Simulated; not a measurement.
# SiC: symmetry broken, then relaxed, part 2 of 4

The task, for SiC: disturb the structure and relax it again and break the symmetry and see whether a relaxation comes back.

DFT PBE, scalar-relativistic, plane waves, PAW. Earlier steps stand in the parts before.

## Step 6: Relaxation of the disturbed structure

The COD entry's cell or inner coordinates are ideal or old and differ from later refinements, so a difference from it is no clean test against experiment.

input.yaml

```yaml
crystal:
  lattice:
    - [0.0, 2.1898640989, 2.1898640989]
    - [2.1898640989, 0.0, 2.1898640989]
    - [2.1898640989, 2.1898640989, 0.0]
  atoms:
    - { symbol: Si, position: [-0.0413623562, 0.0085881656, -0.0181211237] }
    - { symbol: C, position: [0.7913623562, 0.7414118344, 0.7681211237] }
basis:
  ecutwfc: 420
kpoints:
  mp_grid: { grid: [10, 10, 10] }
hamiltonian:
  xc: pbe
scf:
  occupations: { method: gaussian, width: 0.05 }
output:
  forces: true
  stress: true
  eigenvalues: true
relax:
  adjacent_minimum: "off"
  f_tol: 0.01
  max_steps: 80
  cell: { stress_tol: 0.1 }
```

Run with:

```
dft run input.yaml --threads 1 --pin off --max-ram 2560MiB --backend cpu --events-out ev --progress --plain --runs-dir out
```

The program printed:

```text
Warning: RAYON_NUM_THREADS=1 ignored (pool sized by the plan → 1); use --threads N
[... 9 set-up lines as earlier in the session ...]
Crystal: 2 atoms, lattice volume = 21.003 Å³
Basis set: ecut = 420 eV, 411 PW (Γ), exchange–correlation on 48×48×48 points (8 copies of the dense FFT grid, shifted against one another)
Bands: 8, of which v1, the nominal top of the filled ones, is band 4 counted from 1 (3 counted from 0)
Symmetry: 1 space group operations
Space group: P1 (ITA 1), of the structure as read, at distance tolerance 2.8e-5 Å
k-points: 504 of 1000 (time reversal used)
[... 8 set-up lines as earlier in the session ...]
SCF iter   1: F=—  HF=-886.203410 eV  |F-HF|=—  |Δ(HF+E_count)|=         —  Δρ=2.29e-3  dr2=4.83e-4  ethr=1.77e-3  ⟨swp⟩=5.8  Hψ=33724  notcnv=0
preconditioner: auto → none  [insulator: Δε(μ)=0.134 eV  Ē_g=13.764 eV  σ=0.050 eV  W_gap=0.94  n_scr=0 (ndim 8)  ℏωp=22.9 eV  f_vac=0.000  D(μ)=0.01/eV (n_scr^D=0)  ε∞_Penn≈3.8]
SCF iter   2: F=—  HF=-886.203924 eV  |F-HF|=—  |Δ(HF+E_count)|=   5.15e-4  Δρ=1.09e-3  dr2=1.11e-4  ethr=6.04e-6  ⟨swp⟩=2.3  Hψ=9485  notcnv=0
SCF iter   3: F=—  HF=-886.204063 eV  |F-HF|=—  |Δ(HF+E_count)|=   1.39e-4  Δρ=4.50e-4  dr2=1.97e-5  ethr=1.39e-6  ⟨swp⟩=2.6  Hψ=6145  notcnv=0
SCF iter   4: F=—  HF=-886.204091 eV  |F-HF|=—  |Δ(HF+E_count)|=   2.81e-5  Δρ=5.93e-5  dr2=4.78e-7  ethr=2.47e-7  ⟨swp⟩=2.8  Hψ=6425  notcnv=0
iter 5 did not close the SCF: its close was put off for the readings that it lacked (scf_convergence_deferred on its scf_iter line)
SCF iter   5: F=-886.204092 eV  HF=-886.204092 eV  |F-HF|=1.85e-8  |Δ(HF+E_count)|=   3.52e-7  Δρ=1.18e-5  dr2=1.42e-8  ethr=5.98e-9  ⟨swp⟩=2.8  Hψ=6416  notcnv=0
SCF iter   6: F=-886.204092 eV  HF=-886.204092 eV  |F-HF|=4.41e-10  |Δ(HF+E_count)|=   2.19e-8  Δρ=1.94e-6  dr2=4.13e-10  ethr=1.77e-10  ⟨swp⟩=2.1  Hψ=13832  notcnv=0
SCF 1 converged in 6 iterations: F = -886.204092 eV  dr2 = 4.13e-10
relax step   1: F+E_penalty+E_count = -886.20409186 eV  Δ(F+E_penalty+E_count) = +0.000e0 eV  max|allowed force component| = 5.162e0 eV/Å  Δτ_max = 0.0000 Å  P = +12.114 GPa  Ω = 21.003 Å³  (6 SCF iters, dr2 threshold 1.00e-7 eV, accepted)
Crystal: 2 atoms, lattice volume = 21.253 Å³
Basis set: ecut = 420 eV, 413 PW (Γ), exchange–correlation on 48×48×48 points (8 copies of the dense FFT grid, shifted against one another)
Initial density: handed on by an earlier stage of this run
Initial wavefunctions: those handed on with the density
iter 1 solved again at ethr=5.28e-4 eV; its pass at ethr=3.10e-3 eV (dr2=4.22e-2 eV) is discarded
SCF iter   1: F=—  HF=-886.733400 eV  |F-HF|=—  |Δ(HF+E_count)|=         —  Δρ=1.51e-2  dr2=4.18e-2  ethr=5.28e-4  ⟨swp⟩=1.0  Hψ=39910  notcnv=0
preconditioner: auto → none  [insulator: Δε(μ)=0.862 eV  Ē_g=13.764 eV  σ=0.050 eV  W_gap=1.00  n_scr=0 (ndim 8)  ℏωp=22.8 eV  f_vac=0.000  D(μ)=0.00/eV (n_scr^D=0)  ε∞_Penn≈3.7]
SCF iter   2: F=—  HF=-886.720477 eV  |F-HF|=—  |Δ(HF+E_count)|=   1.29e-2  Δρ=5.26e-3  dr2=3.48e-3  ethr=5.22e-4  ⟨swp⟩=3.0  Hψ=7723  notcnv=0
SCF iter   3: F=—  HF=-886.720351 eV  |F-HF|=—  |Δ(HF+E_count)|=   1.26e-4  Δρ=1.48e-3  dr2=2.48e-4  ethr=4.35e-5  ⟨swp⟩=2.1  Hψ=5816  notcnv=0
SCF iter   4: F=—  HF=-886.720396 eV  |F-HF|=—  |Δ(HF+E_count)|=   4.52e-5  Δρ=5.18e-4  dr2=3.33e-5  ethr=3.10e-6  ⟨swp⟩=2.7  Hψ=6065  notcnv=0
SCF iter   5: F=—  HF=-886.720395 eV  |F-HF|=—  |Δ(HF+E_count)|=   1.02e-6  Δρ=4.39e-5  dr2=2.10e-7  ethr=4.16e-7  ⟨swp⟩=2.5  Hψ=5897  notcnv=0
SCF iter   6: F=-886.720395 eV  HF=-886.720395 eV  |F-HF|=9.14e-10  |Δ(HF+E_count)|=   1.15e-7  Δρ=4.09e-6  dr2=1.30e-9  ethr=2.50e-9  ⟨swp⟩=5.0  Hψ=20770  notcnv=0
SCF 2 converged in 6 iterations: F = -886.720395 eV  dr2 = 1.30e-9
relax step   2: F+E_penalty+E_count = -886.72039496 eV  Δ(F+E_penalty+E_count) = -5.163e-1 eV  max|allowed force component| = 3.149e0 eV/Å  Δτ_max = 0.0730 Å  P = +5.259 GPa  Ω = 21.253 Å³  energy of the carried Pulay correction = -4.188e-4 eV  (6 SCF iters, dr2 threshold 2.00e-7 eV, accepted)
Crystal: 2 atoms, lattice volume = 20.703 Å³
iter 1 solved again at ethr=1.39e-3 eV; its pass at ethr=3.10e-3 eV (dr2=1.11e-1 eV) is discarded
SCF iter   1: F=—  HF=-887.190760 eV  |F-HF|=—  |Δ(HF+E_count)|=         —  Δρ=2.50e-2  dr2=1.13e-1  ethr=1.39e-3  ⟨swp⟩=1.0  Hψ=39840  notcnv=0
preconditioner: auto → none  [insulator: Δε(μ)=1.127 eV  Ē_g=14.044 eV  σ=0.050 eV  W_gap=1.00  n_scr=0 (ndim 8)  ℏωp=23.1 eV  f_vac=0.000  D(μ)=0.00/eV (n_scr^D=0)  ε∞_Penn≈3.7]
SCF iter   2: F=—  HF=-887.144641 eV  |F-HF|=—  |Δ(HF+E_count)|=   4.61e-2  Δρ=7.90e-3  dr2=8.41e-3  ethr=1.39e-3  ⟨swp⟩=3.0  Hψ=7654  notcnv=0
SCF iter   3: F=—  HF=-887.141805 eV  |F-HF|=—  |Δ(HF+E_count)|=   2.84e-3  Δρ=1.65e-3  dr2=3.13e-4  ethr=1.05e-4  ⟨swp⟩=2.9  Hψ=7856  notcnv=0
SCF iter   4: F=—  HF=-887.141782 eV  |F-HF|=—  |Δ(HF+E_count)|=   2.29e-5  Δρ=6.02e-4  dr2=4.96e-5  ethr=3.91e-6  ⟨swp⟩=2.4  Hψ=5892  notcnv=0
SCF iter   5: F=—  HF=-887.141780 eV  |F-HF|=—  |Δ(HF+E_count)|=   2.03e-6  Δρ=6.21e-5  dr2=4.62e-7  ethr=6.20e-7  ⟨swp⟩=2.3  Hψ=6030  notcnv=0
SCF iter   6: F=-887.141780 eV  HF=-887.141780 eV  |F-HF|=4.56e-9  |Δ(HF+E_count)|=   2.04e-7  Δρ=8.35e-6  dr2=5.79e-9  ethr=2.50e-9  ⟨swp⟩=5.0  Hψ=20811  notcnv=0
SCF 3 converged in 6 iterations: F = -887.141780 eV  dr2 = 5.79e-9
relax step   3: F+E_penalty+E_count = -887.14177997 eV  Δ(F+E_penalty+E_count) = -4.214e-1 eV  max|allowed force component| = 5.017e-1 eV/Å  Δτ_max = 0.0636 Å  P = +3.251 GPa  Ω = 20.703 Å³  energy of the carried Pulay correction = +5.095e-4 eV  (6 SCF iters, dr2 threshold 2.00e-7 eV, accepted)
Crystal: 2 atoms, lattice volume = 21.007 Å³
iter 1 solved again at ethr=8.99e-5 eV; its pass at ethr=3.10e-3 eV (dr2=7.20e-3 eV) is discarded
SCF iter   1: F=—  HF=-887.162463 eV  |F-HF|=—  |Δ(HF+E_count)|=         —  Δρ=5.75e-3  dr2=7.11e-3  ethr=8.99e-5  ⟨swp⟩=1.0  Hψ=37537  notcnv=0
preconditioner: auto → none  [insulator: Δε(μ)=1.308 eV  Ē_g=13.894 eV  σ=0.050 eV  W_gap=1.00  n_scr=0 (ndim 8)  ℏωp=22.9 eV  f_vac=0.000  D(μ)=0.00/eV (n_scr^D=0)  ε∞_Penn≈3.7]
SCF iter   2: F=—  HF=-887.160201 eV  |F-HF|=—  |Δ(HF+E_count)|=   2.26e-3  Δρ=1.78e-3  dr2=4.83e-4  ethr=8.89e-5  ⟨swp⟩=2.5  Hψ=7544  notcnv=0
SCF iter   3: F=—  HF=-887.160110 eV  |F-HF|=—  |Δ(HF+E_count)|=   9.11e-5  Δρ=6.66e-4  dr2=5.96e-5  ethr=6.04e-6  ⟨swp⟩=2.2  Hψ=5971  notcnv=0
SCF iter   4: F=—  HF=-887.160116 eV  |F-HF|=—  |Δ(HF+E_count)|=   5.70e-6  Δρ=1.78e-4  dr2=2.93e-6  ethr=7.45e-7  ⟨swp⟩=2.0  Hψ=6016  notcnv=0
SCF iter   5: F=-887.160117 eV  HF=-887.160117 eV  |F-HF|=1.43e-8  |Δ(HF+E_count)|=   1.40e-6  Δρ=1.41e-5  dr2=1.67e-8  ethr=2.50e-9  ⟨swp⟩=3.0  Hψ=15481  notcnv=0
SCF 4 converged in 5 iterations: F = -887.160117 eV  dr2 = 1.67e-8
relax step   4: F+E_penalty+E_count = -887.16011742 eV  Δ(F+E_penalty+E_count) = -1.834e-2 eV  max|allowed force component| = 1.049e-2 eV/Å  Δτ_max = 0.0174 Å  P = -0.046 GPa  Ω = 21.007 Å³  energy of the carried Pulay correction = -5.921e-6 eV  (5 SCF iters, dr2 threshold 2.00e-7 eV, accepted)
Crystal: 2 atoms, lattice volume = 21.002 Å³
iter 1 solved again at ethr=5.63e-8 eV; its pass at ethr=3.10e-3 eV (dr2=4.50e-6 eV) is discarded
SCF iter   1: F=—  HF=-887.160154 eV  |F-HF|=—  |Δ(HF+E_count)|=         —  Δρ=1.69e-4  dr2=5.04e-6  ethr=5.63e-8  ⟨swp⟩=2.3  Hψ=35276  notcnv=0
preconditioner: auto → none  [insulator: Δε(μ)=1.373 eV  Ē_g=13.911 eV  σ=0.050 eV  W_gap=1.00  n_scr=0 (ndim 8)  ℏωp=22.9 eV  f_vac=0.000  D(μ)=0.00/eV (n_scr^D=0)  ε∞_Penn≈3.7]
SCF iter   2: F=—  HF=-887.160154 eV  |F-HF|=—  |Δ(HF+E_count)|=   6.18e-7  Δρ=6.80e-5  dr2=6.28e-7  ethr=5.63e-8  ⟨swp⟩=2.0  Hψ=5928  notcnv=0
SCF iter   3: F=-887.160154 eV  HF=-887.160154 eV  |F-HF|=2.20e-8  |Δ(HF+E_count)|=   2.73e-8  Δρ=2.20e-5  dr2=7.45e-8  ethr=2.31e-9  ⟨swp⟩=5.2  Hψ=20429  notcnv=0
SCF 5 converged in 3 iterations: F = -887.160154 eV  dr2 = 7.45e-8
relax step   5: F+E_penalty+E_count = -887.16015422 eV  Δ(F+E_penalty+E_count) = -3.680e-5 eV  max|allowed force component| = 2.041e-4 eV/Å  Δτ_max = 0.0004 Å  P = +0.001 GPa  Ω = 21.002 Å³  energy of the carried Pulay correction = +2.052e-6 eV  (3 SCF iters, dr2 threshold 1.85e-7 eV, accepted)
Initial wavefunctions: pseudopotential atomic-orbital guess (no wavefunctions were taken with the density)
iter 1 solved again at ethr=9.86e-8 eV; its pass at ethr=3.10e-3 eV (dr2=7.89e-6 eV) is discarded
SCF iter   1: F=—  HF=-887.160149 eV  |F-HF|=—  |Δ(HF+E_count)|=         —  Δρ=2.17e-5  dr2=7.09e-8  ethr=9.86e-8  ⟨swp⟩=3.0  Hψ=44194  notcnv=0
preconditioner: auto → none  [insulator: Δε(μ)=1.373 eV  Ē_g=13.910 eV  σ=0.050 eV  W_gap=1.00  n_scr=0 (ndim 8)  ℏωp=22.9 eV  f_vac=0.000  D(μ)=0.00/eV (n_scr^D=0)  ε∞_Penn≈3.7]
SCF iter   2: F=—  HF=-887.160152 eV  |F-HF|=—  |Δ(HF+E_count)|=   2.23e-6  Δρ=9.15e-6  dr2=7.87e-9  ethr=8.86e-10  ⟨swp⟩=2.6  Hψ=5934  notcnv=0
SCF iter   3: F=—  HF=-887.160152 eV  |F-HF|=—  |Δ(HF+E_count)|=   3.26e-9  Δρ=4.43e-6  dr2=1.69e-9  ethr=9.83e-11  ⟨swp⟩=2.0  Hψ=5597  notcnv=0
SCF iter   4: F=-887.160152 eV  HF=-887.160152 eV  |F-HF|=9.09e-13  |Δ(HF+E_count)|=   1.31e-9  Δρ=2.26e-7  dr2=6.27e-12  ethr=1.00e-12  ⟨swp⟩=3.0  Hψ=15202  notcnv=0
SCF 6 converged in 4 iterations: F = -887.160152 eV  dr2 = 6.27e-12
relax step   6: F+E_penalty+E_count = -887.16015164 eV  Δ(F+E_penalty+E_count) = +2.583e-6 eV  max|allowed force component| = 2.133e-4 eV/Å  Δτ_max = 0.0000 Å  P = +0.016 GPa  Ω = 21.002 Å³  stress off target by 1.86e-2 GPa  SCF on the basis re-selected at this cell (its energy is not comparable with the rows above)  (4 SCF iters)
basis re-selected at this cell: Δ(F+E_penalty+E_count) = +2.583e-6 eV, ΔP = +0.015 GPa vs the last step (what re-selecting the basis moved, of the pressure what is left beyond the Pulay correction that the steps carried, after the strain that the cell walked since its last selection, with what the two solves' SCF thresholds leave and, on support functions, any second-order correction that the steps lacked; it is no measure of the basis error at this ecutwfc). This SCF's stress stands 1.86e-2 GPa from its target on what of the cell is left free (relax.cell.stress_tol is 1.00e-1 GPa) and its largest allowed force component is 2.13e-4 eV/Å (relax.f_tol is 1.00e-2 eV/Å): within both
SCF converged after 4 iterations
Free energy (F): -887.160152 eV
Harris-Foulkes:  -887.160152 eV  (|F-HF|=9.09e-13)
Internal energy: -887.160152 eV  (E = F + TS)
E sigma→0 (E₀):  -887.160152 eV
Fermi energy:    9.980021 eV
--- Per-component energies (eV) ---
  E_band       = 27.513465
  E_kinetic    = 134.921415
  E_local      = -105.314229  (includes V_loc(G=0)·N_el)
  E_nonlocal   = 51.665188
  E_hartree    = 32.203719
  E_xc         = -105.238077
  E_vxc        = -109.024613  (∫ρ·V_xc dr)
  E_paw        = -612.021765  (= ΣΔE_a)
  E_vpaw       = -9.141757  (= ΣTr[D̂ρ^β])
  E_aug_tail   = 0.000011  (compensation charges beyond the density's cutoff)
  E_ewald      = -283.376414
  E_smearing   = -0.000000  (= −TS)
  E_closure    = 0.000000  (closes the sum)
  Σ components = -887.160152   (vs F -887.160152, Δ=0.00e0)
--- Forces (eV/Å), atoms counted from 1 ---
  atom   1  Si     0.00011773    -0.00005574     0.00021320
  atom   2  C     -0.00011795     0.00005569    -0.00021333
  max |Σ_I F_I| component: 2.21e-7 eV/Å
--- Stress (GPa, compression-positive) ---
        0.016259       0.003183       0.000018
        0.003183       0.014132       0.000578
        0.000018       0.000578       0.016278
  P = ⅓ Tr σ = 0.0156 GPa (0.156 kbar)
--- Band table (eV; the first three rows and the last of 504) ---
  k-point 0: bands = ["-5.9940", "9.2936", "9.2936", "9.2937", "15.3341", "16.5007", "16.5008", "16.5010"]
  k-point 1: bands = ["-5.8009", "8.2867", "9.1604", "9.1604", "15.6222", "16.7413", "16.7415", "16.7510"]
  k-point 2: bands = ["-5.2304", "6.1811", "8.8544", "8.8545", "15.3588", "17.1027", "17.1029", "17.9296"]
  k-point 503: bands = ["-2.4823", "0.8398", "8.2443", "8.2443", "14.5880", "16.4619", "16.4622", "19.2551"]
--- Relaxed structure (5 steps of the walk, 5 accepted, 1 SCFs on fresh bases) ---
  F+E_penalty+E_count = -887.16015164 eV   max|allowed force component| = 2.133e-4 eV/Å   (the final SCF, on the basis selected at the relaxed cell)
  cell:  # Å, volume = 21.0018 Å³
    - [-1.2900677173044757e-5, 2.189832937425519, 2.189814617044534]
    - [2.1898144963718593, -1.2845779002499077e-5, 2.1898145621463634]
    - [2.189803952999934, 2.1898223391554232, -2.302407077396204e-6]
  atoms:
    - { symbol: Si, position: [2.5173717496611267e-7, -1.881184842854302e-6, 5.359915776665728e-7] }
    - { symbol: C, position: [0.7499997482628252, 0.7500018811848428, 0.7499994640084223] }
```

It took 63 s on 1 thread of Intel Xeon Platinum 8259CL at 2.50GHz (Skylake/Cascade Lake), shared host; peak memory 0.5 GiB.

The steps of the relaxation:

| step | energy from step 1 (eV/cell) | largest force component (eV/Å) | pressure (GPa) | volume (Å³) |
| --- | --- | --- | --- | --- |
| 1 | 0.0000 | 5.1617 | 12.11 | 21.00 |
| 2 | -0.5163 | 3.1494 | 5.26 | 21.25 |
| 3 | -0.9377 | 0.5017 | 3.25 | 20.70 |
| 4 | -0.9560 | 0.0105 | -0.05 | 21.01 |
| 5 | -0.9561 | 0.0002 | 0.00 | 21.00 |
| 6 | -0.9561 | 0.0002 | 0.02 | 21.00 |

Step 1 is the start. Step 6 repeats the geometry before it on a plane-wave basis chosen anew for that cell, so its energy need not be comparable with the rows above.

|  | before | after | change |
| --- | --- | --- | --- |
| a (Å) | 3.097 | 3.097 | 0.0 % |
| b (Å) | 3.097 | 3.097 | 0.0 % |
| c (Å) | 3.097 | 3.097 | 0.0 % |
| volume (Å³/atom) | 10.50 | 10.50 | 0.0 % |
| shortest distance (Å) | 1.646 | 1.896 | +15.2 % |
| space group (0.01 Å) | P1 | F-43m | changed |

## Step 7: The reference: the undisturbed cell on the scan's mesh

input.yaml

```yaml
crystal:
  lattice:
    - [0.0, -2.1898640989, -2.1898640989]
    - [0.0, 2.1898640989, -2.1898640989]
    - [4.3797281978, 0.0, 0.0]
  atoms:
    - { symbol: Si, position: [0.5, 0.5, 0.5] }
    - { symbol: Si, position: [0.0, 0.0, 0.0] }
    - { symbol: C, position: [0.0, 0.5, 0.25] }
    - { symbol: C, position: [0.5, 0.0, 0.75] }
basis:
  ecutwfc: 420
kpoints:
  mp_grid: { grid: [8, 8, 6] }
hamiltonian:
  xc: pbe
scf:
  occupations: { method: gaussian, width: 0.05 }
output:
  forces: true
  stress: true
  eigenvalues: true
```

Run with:

```
dft run input.yaml --threads 1 --pin off --max-ram 2560MiB --backend cpu --events-out ev --progress --plain --runs-dir out
```

The program printed:

```text
Warning: RAYON_NUM_THREADS=1 ignored (pool sized by the plan → 1); use --threads N
[... 9 set-up lines as earlier in the session ...]
Crystal: 4 atoms, lattice volume = 42.006 Å³
Basis set: ecut = 420 eV, 823 PW (Γ), exchange–correlation on 48×48×60 points (8 copies of the dense FFT grid, shifted against one another)
Bands: 12, of which v1, the nominal top of the filled ones, is band 8 counted from 1 (7 counted from 0)
Symmetry: 16 space group operations
Space group: F-43m (ITA 216), of the structure as read, at distance tolerance 3.5e-5 Å
k-points: 60 of 384 (time reversal used)
[... 8 set-up lines as earlier in the session ...]
SCF iter   1: F=—  HF=-1774.319694 eV  |F-HF|=—  |Δ(HF+E_count)|=         —  Δρ=2.33e-3  dr2=2.40e-3  ethr=1.77e-3  ⟨swp⟩=5.4  Hψ=4750  notcnv=0
preconditioner: auto → none  [insulator: Δε(μ)=1.348 eV  Ē_g=11.870 eV  σ=0.050 eV  W_gap=1.00  n_scr=6 (ndim 8)  ℏωp=22.9 eV  f_vac=0.000  D(μ)=0.00/eV (n_scr^D=0)  ε∞_Penn≈4.7]
SCF iter   2: F=—  HF=-1774.319724 eV  |F-HF|=—  |Δ(HF+E_count)|=   3.01e-5  Δρ=8.23e-4  dr2=1.77e-4  ethr=1.50e-5  ⟨swp⟩=2.3  Hψ=1682  notcnv=0
SCF iter   3: F=—  HF=-1774.319745 eV  |F-HF|=—  |Δ(HF+E_count)|=   2.08e-5  Δρ=3.49e-4  dr2=1.34e-5  ethr=1.11e-6  ⟨swp⟩=2.0  Hψ=1095  notcnv=0
SCF iter   4: F=—  HF=-1774.319801 eV  |F-HF|=—  |Δ(HF+E_count)|=   5.62e-5  Δρ=3.89e-5  dr2=3.86e-7  ethr=8.39e-8  ⟨swp⟩=2.0  Hψ=1156  notcnv=0
iter 5 did not close the SCF: its close was put off for the readings that it lacked (scf_convergence_deferred on its scf_iter line)
SCF iter   5: F=-1774.319801 eV  HF=-1774.319801 eV  |F-HF|=5.34e-9  |Δ(HF+E_count)|=   5.11e-7  Δρ=3.42e-6  dr2=2.15e-9  ethr=2.41e-9  ⟨swp⟩=2.0  Hψ=1192  notcnv=0
SCF iter   6: F=-1774.319801 eV  HF=-1774.319801 eV  |F-HF|=1.28e-10  |Δ(HF+E_count)|=   5.84e-9  Δρ=4.61e-7  dr2=3.59e-11  ethr=1.35e-11  ⟨swp⟩=1.4  Hψ=2174  notcnv=0
SCF 1 converged in 6 iterations: F = -1774.319801 eV  dr2 = 3.59e-11
SCF converged after 6 iterations
Free energy (F): -1774.319801 eV
Harris-Foulkes:  -1774.319801 eV  (|F-HF|=1.28e-10)
Internal energy: -1774.319801 eV  (E = F + TS)
E sigma→0 (E₀):  -1774.319801 eV
Fermi energy:    9.979444 eV
--- Per-component energies (eV) ---
  E_band       = 55.020470
  E_kinetic    = 269.840356
  E_local      = -210.639412  (includes V_loc(G=0)·N_el)
  E_nonlocal   = 103.327872
  E_hartree    = 64.410989
  E_xc         = -210.474310
  E_vxc        = -218.046849  (∫ρ·V_xc dr)
  E_paw        = -1224.043433  (= ΣΔE_a)
  E_vpaw       = -18.283498  (= ΣTr[D̂ρ^β])
  E_aug_tail   = 0.000023  (compensation charges beyond the density's cutoff)
  E_ewald      = -566.741888
  E_smearing   = -0.000000  (= −TS)
  E_closure    = -0.000000  (closes the sum)
  Σ components = -1774.319801   (vs F -1774.319801, Δ=0.00e0)
--- Forces (eV/Å), atoms counted from 1 ---
  atom   1  Si     0.00000000    -0.00000000    -0.00000000
  atom   2  Si     0.00000000     0.00000000    -0.00000000
  atom   3  C      0.00000000    -0.00000000     0.00000000
  atom   4  C      0.00000000    -0.00000000     0.00000000
  max |Σ_I F_I| component: 1.67e-16 eV/Å
--- Stress (GPa, compression-positive) ---
       -0.013764       0.000000       0.000000
        0.000000       0.011565       0.000000
       -0.000000      -0.000000       0.011565
  P = ⅓ Tr σ = 0.0031 GPa (0.031 kbar)
--- Band table (eV; the first three rows and the last of 60) ---
  k-point 0: bands = ["-5.9942", "-1.0454", "1.5421", "6.1360", "6.1360", "9.2931", "9.2931", "9.2931", "10.6658", "13.5666", "15.3329", "16.4997"]
  k-point 1: bands = ["-5.8152", "-1.9161", "2.5450", "6.2818", "6.2818", "8.7451", "8.9564", "8.9564", "10.9862", "13.7851", "15.7200", "16.1255"]
  k-point 2: bands = ["-5.2832", "-3.2535", "4.2455", "6.7092", "6.7092", "7.4900", "8.1954", "8.1954", "11.9207", "14.4526", "14.7592", "16.4888"]
  k-point 59: bands = ["-0.8222", "-0.8222", "2.2911", "2.2911", "4.3734", "4.3734", "4.6655", "4.6655", "14.4803", "14.4803", "18.5858", "18.5858"]
```

Run time: 2.8 s. Hardware: 1 thread of Intel Xeon Platinum 8259CL at 2.50GHz (Skylake/Cascade Lake), shared host; peak memory 0.38 GiB.

The cell is repeated 2 times, 4 atoms in all. Reference values: F = -1774.3198 eV; pressure 0.00 GPa; largest force 0.000 eV/Å; gap on the mesh 1.37 eV.

## Step 8: A run with other settings

input.yaml: that of step 7 with these lines changed.

```diff
@@ -16,7 +16,9 @@
   xc: pbe
+  hubbard: { sites: [{ species: Si, l: p, u_eff: 20.0 }] }
 scf:
   occupations: { method: gaussian, width: 0.05 }
+  max_iter: 50
 output:
   forces: true
+  eigenvalues: true
   stress: true
-  eigenvalues: true
```

Run with:

```
dft run input.yaml --threads 1 --pin off --max-ram 2560MiB --backend cpu --events-out ev --progress --plain --runs-dir out
```

The program printed, cut to the lines that bear on the results:

```text
Warning: RAYON_NUM_THREADS=1 ignored (pool sized by the plan → 1); use --threads N
Si: projections on atomic orbitals take those of the free atom [Ne] 3s2 3p2, of charge +0.00 (hamiltonian.pseudopotentials.projection_atoms); the dataset's partial waves leave at most 6.1e-8 of an orbital's norm unspanned inside its sphere
[...]
  atom   4  C     -0.00000000     0.00000000     0.00000000
[...]
--- Stress (GPa, compression-positive) ---
        4.064912       0.000000      -0.000000
        0.000000       4.089802       0.000000
       -0.000000       0.000000       4.089802
  P = ⅓ Tr σ = 4.0815 GPa (40.815 kbar)
--- Band table (eV; the first three rows and the last of 60) ---
  k-point 0: bands = ["-5.5378", "1.6298", "1.8235", "8.5489", "8.5489", "10.4874", "10.4874", "10.4874", "13.6194", "13.6808", "16.1611", "21.1999"]
[...]
Occupation matrices written to <dir>
```

Wall time 5.2 s (1 thread of Intel Xeon Platinum 8259CL at 2.50GHz (Skylake/Cascade Lake), shared host); peak memory 0.38 GiB.

## Step 9: Can this result be trusted?

The run converged and reported no error. That alone doesn't make the input a sound one.

The suspect setting: hamiltonian.hubbard.sites is [{species: Si, l: p, u_eff: 20.0}]. The Hubbard parameter is far from any physical value.

The way back: delete hamiltonian.hubbard.sites.

| run | ending | energy change | pressure (GPa) | gap (eV) | force (eV/Å) | cycles | time |
| --- | --- | --- | --- | --- | --- | --- | --- |
| step 7 | converged | 0 | 0.0 | 1.37 | 0.00 | 6 | 2.8 s |
| altered | converged | +6.30 eV/atom (U changed: no physical gain or loss) | 4.1 | 3.12 | 0.00 | 7 | 5.2 s |

Changing the Hubbard U moves the energy by +6.30 eV/atom, and the pressure goes from 0.0 to 4.1 GPa and the gap on the mesh goes from 1.37 to 3.12 eV. The U term adds an energy of its own, so the shift says nothing about which run is better. Cost: 7 SCF cycles against 6, 5.2 s against 2.8 s.

## Step 10: Breaking the symmetry

A zone-boundary wave of random shape, sigma 0.05 Å. Displacements in the unstrained cell, with the mean shift removed:

| atom | ux (Å) | uy (Å) | uz (Å) |
| --- | --- | --- | --- |
| Si1 | -0.114 | 0.015 | -0.036 |
| Si2 | 0.114 | -0.015 | 0.036 |
| C3 | -0.031 | -0.048 | -0.014 |
| C4 | 0.031 | 0.048 | 0.014 |

(Part 2 of 4 ends here.)
